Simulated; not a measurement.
# SrCl₂: energy over two strains, part 2 of 2

Aim: map the energy of SrCl2 (Fm-3m, No. 225; 3 atoms in the cell) over two coordinates, and find its wells, ridges and stiffness.

DFT PBE, scalar-relativistic, plane waves, PAW. Earlier steps stand in the parts before.

## Step 6: Grid point (−1 %, 0 %)

input.yaml reads:

```yaml
crystal:
  lattice:
    - [0.0, 3.5544185623, 3.5192262993]
    - [3.4840340363, 0.0, 3.5192262993]
    - [3.4840340363, 3.5544185623, 0.0]
  atoms:
    - { symbol: Sr, position: [0.0, 0.0, 0.0] }
    - { symbol: Cl, position: [0.25, 0.25, 0.25] }
    - { symbol: Cl, position: [0.75, 0.75, 0.75] }
basis:
  ecutwfc: 420
kpoints:
  mp_grid: { grid: [6, 6, 6] }
hamiltonian:
  xc: pbe
scf:
  occupations: { method: gaussian, width: 0.05 }
output:
  forces: true
  stress: true
  eigenvalues: true
```

The run is started by

```bash
> dft run input.yaml --threads 1 --pin off --max-ram 2048MiB --backend cpu --events-out ev --progress --plain --runs-dir out
```

Output (excerpt; [...] marks lines left out):

```text
Warning: RAYON_NUM_THREADS=1 ignored (pool sized by the plan → 1); use --threads N
[...]
Pseudopotentials: kind: paw
Pseudopotential: Sr, paw, valence charge 10, recommended cutoff 420 eV (normal), Sr.paw
Pseudopotential: Cl, paw, valence charge 7, recommended cutoff 420 eV (normal), Cl.paw
Functional definition: PBE
[...]
Crystal: 3 atoms, lattice volume = 87.162 Å³
Basis set: ecut = 420 eV, 1719 PW (Γ), exchange–correlation on 72×72×72 points (8 copies of the dense FFT grid, shifted against one another)
Bands: 16, of which v1, the nominal top of the filled ones, is band 12 counted from 1 (11 counted from 0)
Symmetry: 8 space group operations
Space group: Fmmm (ITA 69), of the structure as read, at distance tolerance 4.4e-5 Å
k-points: 46 of 216
[...]
SCF iter   1: F=—  HF=-5710.728001 eV  |F-HF|=—  |Δ(HF+E_count)|=         —  Δρ=3.75e-4  dr2=9.24e-5  ethr=1.77e-3  ⟨swp⟩=9.6  Hψ=5321  notcnv=0
[...]
SCF iter   6: F=-5710.729271 eV  HF=-5710.729271 eV  |F-HF|=1.28e-8  |Δ(HF+E_count)|=   1.79e-8  Δρ=6.17e-6  dr2=2.99e-8  ethr=4.17e-10  ⟨swp⟩=6.7  Hψ=3491  notcnv=0
[...]
SCF converged after 6 iterations
Free energy (F): -5710.729271 eV
[...]
E sigma→0 (E₀):  -5710.729271 eV
Fermi energy:    5.500199 eV
[...]
--- Forces (eV/Å), atoms counted from 1 ---
  atom   1  Sr     0.00000000     0.00000000    -0.00000000
  atom   2  Cl     0.00000000     0.00000000     0.00000000
  atom   3  Cl     0.00000000     0.00000000     0.00000000
[...]
--- Stress (GPa, compression-positive) ---
        0.545460       0.000000       0.000000
        0.000000      -0.450401       0.000000
        0.000000       0.000000       0.040480
  P = ⅓ Tr σ = 0.0452 GPa (0.452 kbar)
--- Band table (eV; the first three rows and the last of 46) ---
  k-point 0: bands = ["-30.0596", "-12.0464", "-12.0436", "-12.0408", "-10.3661", "-9.5689", "0.7969", "0.8264", "0.8532", "2.4564", "2.5292", "2.6054", "8.0861", "8.9111", "9.0219", "11.7431"]
[...]
```

Run time: 3.3 s. Hardware: 1 thread of Arm Neoverse V2, shared host; peak memory 0.35 GiB.

That is 0.9 meV/atom from the zero.

## Step 7: Point (−1 %, 4 %)

Edit input.yaml of step 6 so:

```diff
@@ -2,5 +2,5 @@
   lattice:
-    - [0.0, 3.5544185623, 3.5192262993]
-    - [3.4840340363, 0.0, 3.5192262993]
-    - [3.4840340363, 3.5544185623, 0.0]
+    - [0.0, 3.4840340363, 3.6599953513]
+    - [3.4136495103, 0.0, 3.6599953513]
+    - [3.4136495103, 3.4840340363, 0.0]
   atoms:
@@ -21 +21,5 @@
   eigenvalues: true
+  write_density: true
+  write_potential: true
+  elf: true
+  volumetric_format: npy
```

The run is started by

```bash
> dft run input.yaml --threads 1 --pin off --max-ram 2048MiB --backend cpu --events-out ev --progress --plain --runs-dir out
```

Output (excerpt; [...] marks lines left out):

```text
Warning: RAYON_NUM_THREADS=1 ignored (pool sized by the plan → 1); use --threads N
[...]
[... 4 set-up lines as earlier in the session ...]
[...]
Crystal: 3 atoms, lattice volume = 87.059 Å³
Basis set: ecut = 420 eV, 1725 PW (Γ), exchange–correlation on 72×72×72 points (8 copies of the dense FFT grid, shifted against one another)
Bands: 16, of which v1, the nominal top of the filled ones, is band 12 counted from 1 (11 counted from 0)
[... 2 set-up lines as earlier in the session ...]
k-points: 46 of 216
[...]
SCF iter   1: F=—  HF=-5710.696076 eV  |F-HF|=—  |Δ(HF+E_count)|=         —  Δρ=3.93e-4  dr2=9.86e-5  ethr=1.77e-3  ⟨swp⟩=9.5  Hψ=5318  notcnv=0
[...]
SCF iter   6: F=-5710.697266 eV  HF=-5710.697266 eV  |F-HF|=5.19e-9  |Δ(HF+E_count)|=   5.20e-9  Δρ=4.30e-6  dr2=1.45e-8  ethr=4.17e-10  ⟨swp⟩=11.1  Hψ=5724  notcnv=0
[...]
SCF converged after 6 iterations
Free energy (F): -5710.697266 eV
[...]
E sigma→0 (E₀):  -5710.697266 eV
Fermi energy:    5.538924 eV
[...]
--- Forces (eV/Å), atoms counted from 1 ---
  atom   1  Sr     0.00000000    -0.00000000     0.00000000
  atom   2  Cl     0.00000000     0.00000000    -0.00000000
  atom   3  Cl    -0.00000000    -0.00000000     0.00000000
[...]
--- Stress (GPa, compression-positive) ---
        1.628667       0.000000      -0.000000
        0.000000       0.561349       0.000000
       -0.000000       0.000000      -1.855201
  P = ⅓ Tr σ = 0.1116 GPa (1.116 kbar)
--- Band table (eV; the first three rows and the last of 46) ---
  k-point 0: bands = ["-30.0534", "-12.0452", "-12.0399", "-12.0254", "-10.3511", "-9.5353", "0.7633", "0.8312", "0.9526", "2.2740", "2.6229", "2.7866", "8.0048", "8.8723", "9.1928", "11.6520"]
[...]
```

Wall time 4.2 s (1 thread of Arm Neoverse V2, shared host); peak memory 0.35 GiB.

The maps below are laid out on this run's own conventional cell (a, b, c = 6.827, 6.968, 7.320 Å).

Density in a lattice plane of the grid's cell (edges 6.83 and 7.32 Å, at 0.250 of the third edge), which holds Cl.

Ten even steps from ' ' (0.02 e/Å³) to '@' (1.64 e/Å³):
```
                                            
        ..::::..              ..::::..      
    ..::++####++::..      ..::++####++::..  
    ..++@@%%%%@@++..      ..++@@%%%%@@++..  
    ::**@@::::@@**::      ::**@@::::@@**::  
    ..++@@%%%%@@++..      ..++@@%%%%@@++..  
    ..::++####++::..      ..::++####++::..  
        ..::::..              ..::::..      
                                            
                                            
                                            
        ..::::..              ..::::..      
    ..::++####++::..      ..::++####++::..  
    ..++@@%%%%@@++..      ..++@@%%%%@@++..  
    ::**@@::::@@**::      ::**@@::::@@**::  
    ..++@@%%%%@@++..      ..++@@%%%%@@++..  
    ..::++####++::..      ..::++####++::..  
        ..::::..              ..::::..      
                                            
                                            
```
Columns run along the first of these edges and rows up along the second, over one cell in 22 and 20 even steps from the bottom left corner. Atoms in the plane (fractional): Cl at (0.25, 0.25), Cl at (0.75, 0.75), Cl at (0.25, 0.75), Cl at (0.75, 0.25).

ELF in the same plane.

Ten even steps from ' ' (0.01) to '@' (0.87):
```
      ..--------..          ..--------..    
    --##%%%%%%%%##--      --##%%%%%%%%##--  
  ::##@@@@@@@@@@@@##::  ::##@@@@@@@@@@@@##::
  --%%@@@@####@@@@%%--  --%%@@@@####@@@@%%--
  --%%@@%%====%%@@%%--  --%%@@%%====%%@@%%--
  --%%@@@@####@@@@%%--  --%%@@@@####@@@@%%--
  ::##@@@@@@@@@@@@##::  ::##@@@@@@@@@@@@##::
    --##%%%%%%%%##--      --##%%%%%%%%##--  
      ..--------..          ..--------..    
                                            
      ..--------..          ..--------..    
    --##%%%%%%%%##--      --##%%%%%%%%##--  
  ::##@@@@@@@@@@@@##::  ::##@@@@@@@@@@@@##::
  --%%@@@@####@@@@%%--  --%%@@@@####@@@@%%--
  --%%@@%%====%%@@%%--  --%%@@%%====%%@@%%--
  --%%@@@@####@@@@%%--  --%%@@@@####@@@@%%--
  ::##@@@@@@@@@@@@##::  ::##@@@@@@@@@@@@##::
    --##%%%%%%%%##--      --##%%%%%%%%##--  
      ..--------..          ..--------..    
                                            
```
Columns run along the first of these edges and rows up along the second, over one cell in 22 and 20 even steps from the bottom left corner. Atoms in the plane (fractional): Cl at (0.25, 0.25), Cl at (0.75, 0.75), Cl at (0.25, 0.75), Cl at (0.75, 0.25).

Both are smooth fields of the valence electrons: close to the nuclei they are not physical.

Outside the cores ELF peaks at 0.89 in the shell around Cl, 0.8 Å from Cl.

On the map this point reads 11.6 meV/atom.

## Step 8: Grid point (−1 %, −4 %)

input.yaml reads:

```yaml
crystal:
  lattice:
    - [0.0, 3.6248030883, 3.3784572473]
    - [3.5544185623, 0.0, 3.3784572473]
    - [3.5544185623, 3.6248030883, 0.0]
  atoms:
    - { symbol: Sr, position: [0.0, 0.0, 0.0] }
    - { symbol: Cl, position: [0.25, 0.25, 0.25] }
    - { symbol: Cl, position: [0.75, 0.75, 0.75] }
basis:
  ecutwfc: 420
kpoints:
  mp_grid: { grid: [6, 6, 6] }
hamiltonian:
  xc: pbe
scf:
  occupations: { method: gaussian, width: 0.05 }
output:
  forces: true
  stress: true
  eigenvalues: true
```

The run is started by

```bash
> dft run input.yaml --threads 1 --pin off --max-ram 2048MiB --backend cpu --events-out ev --progress --plain --runs-dir out
```

Output:

```text
[... 31 lines left out ...]
SCF 1 converged in 6 iterations: F = -5710.695666 eV  dr2 = 1.81e-8
SCF converged after 6 iterations
Free energy (F): -5710.695666 eV
Harris-Foulkes:  -5710.695666 eV  (|F-HF|=6.36e-9)
Internal energy: -5710.695666 eV  (E = F + TS)
E sigma→0 (E₀):  -5710.695666 eV
Fermi energy:    5.584227 eV
--- Per-component energies (eV) ---
  E_band       = -152.260668
  E_kinetic    = 567.794953
  E_local      = -1196.946976  (includes V_loc(G=0)·N_el)
  E_nonlocal   = 258.726084
  E_hartree    = 330.139914
  E_xc         = -388.763360
  E_vxc        = -407.593982  (∫ρ·V_xc dr)
  E_paw        = -4013.333376  (= ΣΔE_a)
  E_vpaw       = -34.523527  (= ΣTr[D̂ρ^β])
  E_aug_tail   = 0.000179  (compensation charges beyond the density's cutoff)
  E_ewald      = -1268.313083
  E_smearing   = -0.000000  (= −TS)
  E_closure    = 0.000000  (closes the sum)
  Σ components = -5710.695666   (vs F -5710.695666, Δ=0.00e0)
--- Forces (eV/Å), atoms counted from 1 ---
  atom   1  Sr     0.00000000     0.00000000     0.00000000
  atom   2  Cl     0.00000000     0.00000000    -0.00000000
  atom   3  Cl    -0.00000000    -0.00000000     0.00000000
  max |Σ_I F_I| component: 9.47e-30 eV/Å
--- Stress (GPa, compression-positive) ---
       -0.439296       0.000000      -0.000000
        0.000000      -1.392082      -0.000000
       -0.000000      -0.000000       2.194663
  P = ⅓ Tr σ = 0.1211 GPa (1.211 kbar)
--- Band table (eV; the first three rows and the last of 46) ---
  k-point 0: bands = ["-30.0528", "-12.0471", "-12.0338", "-12.0279", "-10.3515", "-9.5343", "0.7256", "0.8883", "0.9342", "2.3374", "2.4735", "2.8743", "8.0269", "8.7931", "9.2490", "11.6836"]
  k-point 1: bands = ["-30.0521", "-12.1103", "-12.0438", "-12.0341", "-10.2179", "-9.5890", "0.8616", "0.9892", "1.0621", "2.1417", "2.3073", "2.6497", "8.5683", "9.0311", "9.4284", "10.8138"]
  k-point 2: bands = ["-30.0507", "-12.2296", "-12.0492", "-12.0415", "-10.0108", "-9.6569", "1.1761", "1.1983", "1.3534", "1.7224", "2.0219", "2.2156", "9.3415", "9.4526", "9.7602", "10.7508"]
  k-point 45: bands = ["-30.0488", "-12.3203", "-12.0687", "-12.0589", "-9.9099", "-9.6114", "0.1776", "1.0202", "1.0851", "2.3426", "2.4978", "3.1415", "8.3673", "10.1300", "10.4240", "10.9791"]
```

It took 3.2 s on 1 thread of Arm Neoverse V2, shared host; peak memory 0.35 GiB.

On the map this point reads 12.1 meV/atom.

## Step 9: Point (−1 %, −1 %)

Edit input.yaml of step 8 so:

```diff
@@ -2,5 +2,5 @@
   lattice:
-    - [0.0, 3.6248030883, 3.3784572473]
-    - [3.5544185623, 0.0, 3.3784572473]
-    - [3.5544185623, 3.6248030883, 0.0]
+    - [0.0, 3.5720146938, 3.4840340363]
+    - [3.5016301678, 0.0, 3.4840340363]
+    - [3.5016301678, 3.5720146938, 0.0]
   atoms:
```

The run is started by

```bash
> dft run input.yaml --threads 1 --pin off --max-ram 2048MiB --backend cpu --events-out ev --progress --plain --runs-dir out
```

Output (excerpt; [...] marks lines left out):

```text
[...]
SCF converged after 6 iterations
Free energy (F): -5710.727285 eV
[...]
E sigma→0 (E₀):  -5710.727285 eV
Fermi energy:    5.498358 eV
[...]
--- Forces (eV/Å), atoms counted from 1 ---
  atom   1  Sr     0.00000000     0.00000000    -0.00000000
  atom   2  Cl     0.00000000     0.00000000    -0.00000000
  atom   3  Cl    -0.00000000     0.00000000     0.00000000
[...]
--- Stress (GPa, compression-positive) ---
        0.291980       0.000000      -0.000000
        0.000000      -0.690612      -0.000000
       -0.000000      -0.000000       0.546447
  P = ⅓ Tr σ = 0.0493 GPa (0.493 kbar)
--- Band table (eV; the first three rows and the last of 46) ---
  k-point 0: bands = ["-30.0591", "-12.0459", "-12.0446", "-12.0389", "-10.3652", "-9.5668", "0.7990", "0.8141", "0.8677", "2.4223", "2.5679", "2.6064", "8.0805", "8.9042", "9.0376", "11.7254"]
[...]
```

It took 3.3 s on 1 thread of Arm Neoverse V2, shared host; peak memory 0.35 GiB.

That is 1.6 meV/atom from the zero.

## Step 10: Grid point (−1 %, 1 %)

Edit input.yaml of step 9 so:

```diff
@@ -2,5 +2,5 @@
   lattice:
-    - [0.0, 3.5720146938, 3.4840340363]
-    - [3.5016301678, 0.0, 3.4840340363]
-    - [3.5016301678, 3.5720146938, 0.0]
+    - [0.0, 3.5368224308, 3.5544185623]
+    - [3.4664379048, 0.0, 3.5544185623]
+    - [3.4664379048, 3.5368224308, 0.0]
   atoms:
```

The run is started by

```bash
> dft run input.yaml --threads 1 --pin off --max-ram 2048MiB --backend cpu --events-out ev --progress --plain --runs-dir out
```

Output (excerpt; [...] marks lines left out):

```text
[...]
SCF converged after 6 iterations
Free energy (F): -5710.727186 eV
[...]
E sigma→0 (E₀):  -5710.727186 eV
Fermi energy:    5.514710 eV
[...]
--- Forces (eV/Å), atoms counted from 1 ---
  atom   1  Sr     0.00000000     0.00000000    -0.00000000
  atom   2  Cl     0.00000000     0.00000000     0.00000000
  atom   3  Cl     0.00000000     0.00000000     0.00000000
[...]
--- Stress (GPa, compression-positive) ---
        0.805084       0.000000       0.000000
        0.000000      -0.205794       0.000000
        0.000000       0.000000      -0.449704
  P = ⅓ Tr σ = 0.0499 GPa (0.499 kbar)
--- Band table (eV; the first three rows and the last of 46) ---
  k-point 0: bands = ["-30.0591", "-12.0473", "-12.0418", "-12.0404", "-10.3652", "-9.5667", "0.7833", "0.8423", "0.8554", "2.4575", "2.4935", "2.6459", "8.0822", "8.8909", "9.0491", "11.7437"]
[...]
```

Run time: 3.3 s. Hardware: 1 thread of Arm Neoverse V2, shared host; peak memory 0.35 GiB.

Energy on the map's scale: 1.6 meV/atom.

## Step 11: Point (−1 %, −3 %)

Edit input.yaml of step 10 so:

```diff
@@ -2,5 +2,5 @@
   lattice:
-    - [0.0, 3.5368224308, 3.5544185623]
-    - [3.4664379048, 0.0, 3.5544185623]
-    - [3.4664379048, 3.5368224308, 0.0]
+    - [0.0, 3.6072069568, 3.4136495103]
+    - [3.5368224308, 0.0, 3.4136495103]
+    - [3.5368224308, 3.6072069568, 0.0]
   atoms:
```

The run is started by

```bash
> dft run input.yaml --threads 1 --pin off --max-ram 2048MiB --backend cpu --events-out ev --progress --plain --runs-dir out
```

Output (excerpt; [...] marks lines left out):

```text
Warning: RAYON_NUM_THREADS=1 ignored (pool sized by the plan → 1); use --threads N
[...]
[... 4 set-up lines as earlier in the session ...]
[...]
Crystal: 3 atoms, lattice volume = 87.103 Å³
Basis set: ecut = 420 eV, 1737 PW (Γ), exchange–correlation on 72×72×72 points (8 copies of the dense FFT grid, shifted against one another)
Bands: 16, of which v1, the nominal top of the filled ones, is band 12 counted from 1 (11 counted from 0)
[... 2 set-up lines as earlier in the session ...]
k-points: 46 of 216
[...]
SCF iter   1: F=—  HF=-5710.709391 eV  |F-HF|=—  |Δ(HF+E_count)|=         —  Δρ=3.80e-4  dr2=8.47e-5  ethr=1.77e-3  ⟨swp⟩=9.3  Hψ=5301  notcnv=0
[...]
SCF iter   6: F=-5710.710635 eV  HF=-5710.710635 eV  |F-HF|=2.17e-9  |Δ(HF+E_count)|=   6.75e-9  Δρ=4.11e-6  dr2=1.19e-8  ethr=3.41e-10  ⟨swp⟩=3.7  Hψ=3426  notcnv=0
[...]
SCF converged after 6 iterations
Free energy (F): -5710.710635 eV
[...]
E sigma→0 (E₀):  -5710.710635 eV
Fermi energy:    5.554309 eV
[...]
--- Forces (eV/Å), atoms counted from 1 ---
  atom   1  Sr     0.00000000     0.00000000     0.00000000
  atom   2  Cl     0.00000000     0.00000000    -0.00000000
  atom   3  Cl     0.00000000    -0.00000000     0.00000000
[...]
--- Stress (GPa, compression-positive) ---
       -0.199656       0.000000      -0.000000
        0.000000      -1.160769      -0.000000
       -0.000000      -0.000000       1.619673
  P = ⅓ Tr σ = 0.0864 GPa (0.864 kbar)
--- Band table (eV; the first three rows and the last of 46) ---
  k-point 0: bands = ["-30.0558", "-12.0477", "-12.0383", "-12.0325", "-10.3579", "-9.5496", "0.7487", "0.8598", "0.9081", "2.3629", "2.5020", "2.7788", "8.0491", "8.8329", "9.1654", "11.6956"]
[...]
```

Run time: 3.3 s. Hardware: 1 thread of Arm Neoverse V2, shared host; peak memory 0.35 GiB.

That is 7.1 meV/atom from the zero.

## Step 12: Point (−1 %, 3 %)

Edit input.yaml of step 11 so:

```diff
@@ -2,5 +2,5 @@
   lattice:
-    - [0.0, 3.6072069568, 3.4136495103]
-    - [3.5368224308, 0.0, 3.4136495103]
-    - [3.5368224308, 3.6072069568, 0.0]
+    - [0.0, 3.5016301678, 3.6248030883]
+    - [3.4312456418, 0.0, 3.6248030883]
+    - [3.4312456418, 3.5016301678, 0.0]
   atoms:
```

The run is started by

```bash
> dft run input.yaml --threads 1 --pin off --max-ram 2048MiB --backend cpu --events-out ev --progress --plain --runs-dir out
```

Output (excerpt; [...] marks lines left out):

```text
[...]
SCF converged after 6 iterations
Free energy (F): -5710.711131 eV
[...]
E sigma→0 (E₀):  -5710.711131 eV
Fermi energy:    5.533961 eV
[...]
--- Forces (eV/Å), atoms counted from 1 ---
  atom   1  Sr     0.00000000     0.00000000     0.00000000
  atom   2  Cl     0.00000000     0.00000000     0.00000000
  atom   3  Cl    -0.00000000     0.00000000     0.00000000
[...]
--- Stress (GPa, compression-positive) ---
        1.345885       0.000000       0.000000
        0.000000       0.299332       0.000000
        0.000000       0.000000      -1.394800
  P = ⅓ Tr σ = 0.0835 GPa (0.835 kbar)
--- Band table (eV; the first three rows and the last of 46) ---
  k-point 0: bands = ["-30.0560", "-12.0466", "-12.0413", "-12.0312", "-10.3577", "-9.5499", "0.7665", "0.8314", "0.9184", "2.3301", "2.5766", "2.7365", "8.0414", "8.8651", "9.1411", "11.6791"]
[...]
```

Wall time 3.2 s (1 thread of Arm Neoverse V2, shared host); peak memory 0.35 GiB.

On the map this point reads 7.0 meV/atom.

## Step 13: All points together

39 points were computed, 42 more follow by symmetry. Energies in meV/atom, from the relaxed crystal:

```
strain +e along z and -e/2 along x and y (%) ↓, strain +e along x and -e along y (%) →    −4    −3    −2    −1     0     1     2     3     4
                                                                                     4  26.8  19.7  14.6  11.6  10.6  11.6  14.6  19.7  26.8
                                                                                     3  21.8  14.8   9.9   7.0   6.0   7.0   9.9  14.8  21.8
                                                                                     2  18.0  11.3   6.5   3.6   2.7   3.6   6.5  11.3  18.0
                                                                                     1  15.6   9.1   4.4   1.6   0.7   1.6   4.4   9.1  15.6
                                                                                     0  14.6   8.2   3.6   0.9   0.0   0.9   3.6   8.2  14.6
                                                                                    −1  14.9   8.7   4.2   1.6   0.7   1.6   4.2   8.7  14.9
                                                                                    −2  16.7  10.6   6.2   3.6   2.8   3.6   6.2  10.6  16.7
                                                                                    −3  19.9  13.9   9.7   7.1   6.3   7.1   9.7  13.9  19.9
                                                                                    −4  24.7  18.8  14.6  12.1  11.3  12.1  14.6  18.8  24.7
```

On the same grid, pressure (GPa):

```tsv
strain +e along z and -e/2 along x and y (%) ↓, strain +e along x and -e along y (%) →	−4	−3	−2	−1	0	1	2	3	4
4	0.228	0.173	0.134	0.112	0.104	0.112	0.134	0.173	0.228
3	0.192	0.141	0.105	0.083	0.076	0.083	0.105	0.141	0.192
2	0.165	0.117	0.083	0.063	0.056	0.063	0.083	0.117	0.165
1	0.145	0.100	0.069	0.050	0.044	0.050	0.069	0.100	0.145
0	0.134	0.092	0.063	0.045	0.039	0.045	0.063	0.092	0.134
−1	0.133	0.093	0.066	0.049	0.044	0.049	0.066	0.093	0.133
−2	0.141	0.104	0.078	0.063	0.058	0.063	0.078	0.104	0.141
−3	0.159	0.125	0.101	0.086	0.082	0.086	0.101	0.125	0.159
−4	0.189	0.157	0.134	0.121	0.117	0.121	0.134	0.157	0.189
```

## Step 14: Summary of results

This closing draws on all 2 parts. Changes of volume or cell count from the first structure of part 1.

| quantity | value |
| --- | --- |
| relaxed cell (conventional) | a = 7.038 Å, b = 7.038 Å, c = 7.038 Å, α = 90.00°, β = 90.00°, γ = 90.00° |
| space group (0.01 Å) | Fm-3m (No. 225) |
| volume | 29.06 Å³/atom |
| formation energy (elements from runs with the same settings, not shown) | -2.54 eV/atom |
| lowest point | (0 %, 0 %), 0.0 meV/atom |
| highest computed point | (−4 %, 4 %), 26.8 meV/atom above the lowest |
| pressure (GPa) | 0.039 at (0 %, 0 %) to 0.228 at (−4 %, 4 %); 0.039 at the lowest point |
| time for all points | 2.1 min on 1 thread, shared host |

The relaxed volume is 2.9 % larger than at the start. PBE usually gives cells somewhat too large. The lowest computed point is at (0 %, 0 %), which is the relaxed crystal itself. The grid shows no other well, apart from its symmetry copies. The highest computed point, (−4 %, 4 %), lies 26.8 meV/atom above the lowest. Round the minimum the two coordinates are nearly uncoupled. The curvatures of the interpolated surface at the minimum, over the volume, give stiffnesses of about 100 and 75 GPa for the two patterns (per unit amplitude as drawn, so not the usual moduli); on a grid this wide they are rough.
